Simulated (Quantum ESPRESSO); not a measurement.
A calculation with Quantum ESPRESSO 7.5 of TiTeS (native input, structure typed inline):

The input pw.in:

```
&CONTROL
  calculation = 'scf'
  prefix = 'pwscf'
  outdir = './tmp'
  pseudo_dir = './pseudo'
  tprnfor = .true.
  tstress = .true.
  disk_io = 'low'
/
&SYSTEM
  ibrav = 0
  celldm(1) = 8
  nat = 3
  ntyp = 3
  ecutwfc = 45
  ecutrho = 360
  nbnd = 19
  occupations = 'smearing'
  smearing = 'fd'
  degauss = 0.00367493
/
&ELECTRONS
  conv_thr = 6d-10
  electron_maxstep = 120
  mixing_beta = 0.5
/
ATOMIC_SPECIES
Te   127.6000 te_pbesol_v1.uspp.F.UPF
Ti    47.8670 ti_pbesol_v1.4.uspp.F.UPF
S     32.0600 s_pbesol_v1.4.uspp.F.UPF
CELL_PARAMETERS alat
  0.8512038017593   0.0000000000000   0.0000000000000
 -0.4256019008796   0.7371641161273   0.0000000000000
  0.0000000000000   0.0000000000000   1.5414463827875
ATOMIC_POSITIONS crystal
Te     0.0000000000    0.0000000000    0.7470097000
Ti     0.3333333333    0.6666666667    0.0332652300
S      0.6666666667    0.3333333333    0.2197240700
K_POINTS automatic
9 9 4 0 0 0
```

The input pp_density.in:

```
&INPUTPP
  prefix = 'pwscf'
  outdir = './tmp'
  filplot = 'density.dat'
  plot_num = 0
/
&PLOT
  nfile = 1
  filepp(1) = 'density.dat'
  iflag = 3
  output_format = 6
  fileout = 'density.cube'
/
```

The input pp_potential.in:

```
&INPUTPP
  prefix = 'pwscf'
  outdir = './tmp'
  filplot = 'potential.dat'
  plot_num = 11
/
&PLOT
  nfile = 1
  filepp(1) = 'potential.dat'
  iflag = 3
  output_format = 6
  fileout = 'potential.cube'
/
```

Potentials or basis: GBRV 1.5 PBEsol.

The run is started by

```bash
$ OMP_NUM_THREADS=1 mpirun -n 2 pw.x -nk 2 -in pw.in > pw.out
$ OMP_NUM_THREADS=1 mpirun -n 1 pp.x -in pp_density.in > pp_density.out
$ OMP_NUM_THREADS=1 mpirun -n 1 pp.x -in pp_potential.in > pp_potential.out
```

The cell comes from a database or a generator and needn't be the stable form of this composition.

Question: Write the same calculation in another form: ASE script, structure from a P1 CIF.

Answer: As run:

The input run.py:

```python
import numpy as np
from ase.calculators.espresso import Espresso, EspressoProfile
from ase.io import read

atoms = read('TiTeS.cif')

input_data = {
    'control': {'calculation': 'scf', 'prefix': 'pwscf', 'outdir': './tmp', 'tprnfor': True, 'tstress': True, 'disk_io': 'nowf'},
    'system': {'ecutwfc': 45.0, 'ecutrho': 360.0, 'nbnd': 19, 'occupations': 'smearing', 'smearing': 'fd', 'degauss': 0.00367493},
    'electrons': {'conv_thr': 6e-10, 'electron_maxstep': 120, 'mixing_beta': 0.5},
}
pseudopotentials = {'Ti': 'ti_pbesol_v1.4.uspp.F.UPF', 'S': 's_pbesol_v1.4.uspp.F.UPF', 'Te': 'te_pbesol_v1.uspp.F.UPF'}
profile = EspressoProfile(command='mpirun -n 2 pw.x -nk 2', pseudo_dir='pseudo')
dft = Espresso(profile=profile, input_data=input_data, pseudopotentials=pseudopotentials, kpts=(9, 9, 4), koffset=(0, 0, 0))
atoms.calc = dft

print(f'energy {atoms.get_potential_energy():.8f} eV')
print('forces (eV/A)')
print(np.round(atoms.get_forces(), 6))
print('stress (eV/A^3, Voigt)')
print(np.round(atoms.get_stress(), 8))
print(f'Fermi level {dft.get_fermi_level():.4f} eV')
```

Contents of TiTeS.cif:

```cif
data_TiTeS
_cell_length_a 3.60350123
_cell_length_b 3.60350123
_cell_length_c 6.52558638
_cell_angle_alpha 90.00000000
_cell_angle_beta 90.00000000
_cell_angle_gamma 120.00000000
_space_group_name_H-M_alt 'P1'
_space_group_name_Hall 'P 1'
_space_group_IT_number 1
loop_
_space_group_symop_operation_xyz
'x,y,z'
loop_
_atom_site_label
_atom_site_type_symbol
_atom_site_symmetry_multiplicity
_atom_site_Wyckoff_symbol
_atom_site_fract_x
_atom_site_fract_y
_atom_site_fract_z
_atom_site_occupancy
Te1 Te 1 a 0.0000000000 0.0000000000 0.7470097000 1
Ti1 Ti 1 a 0.3333333333 0.6666666667 0.0332652300 1
S1 S 1 a 0.6666666667 0.3333333333 0.2197240700 1
```

Potentials or basis: GBRV 1.5 PBEsol.

The run is started by

```sh
$ OMP_NUM_THREADS=1 python run.py
```

Both were run:

|  | native input, structure typed inline | ASE script, structure from a P1 CIF |
| --- | --- | --- |
| Pressure | -2.6 GPa | -2.6 GPa |
| Largest force | 0.180 eV/Å | 0.180 eV/Å |
| Band gap on the k mesh | none (metal or under the smearing width) | none (metal or under the smearing width) |

Keys that steer only the numerical path or the files written may differ.

Caveat: this functional lacks dispersion, which binds the layers, so the pressure and a relaxed spacing across them are unreliable.

Timing: of two timed runs behind this (PBEsol single point; inputs of 3 atoms), the shorter needed 26 s of wall time and the longer 29 s, on 2 MPI ranks of Arm Neoverse V2. The hosts were shared with other jobs, which can slow a run.
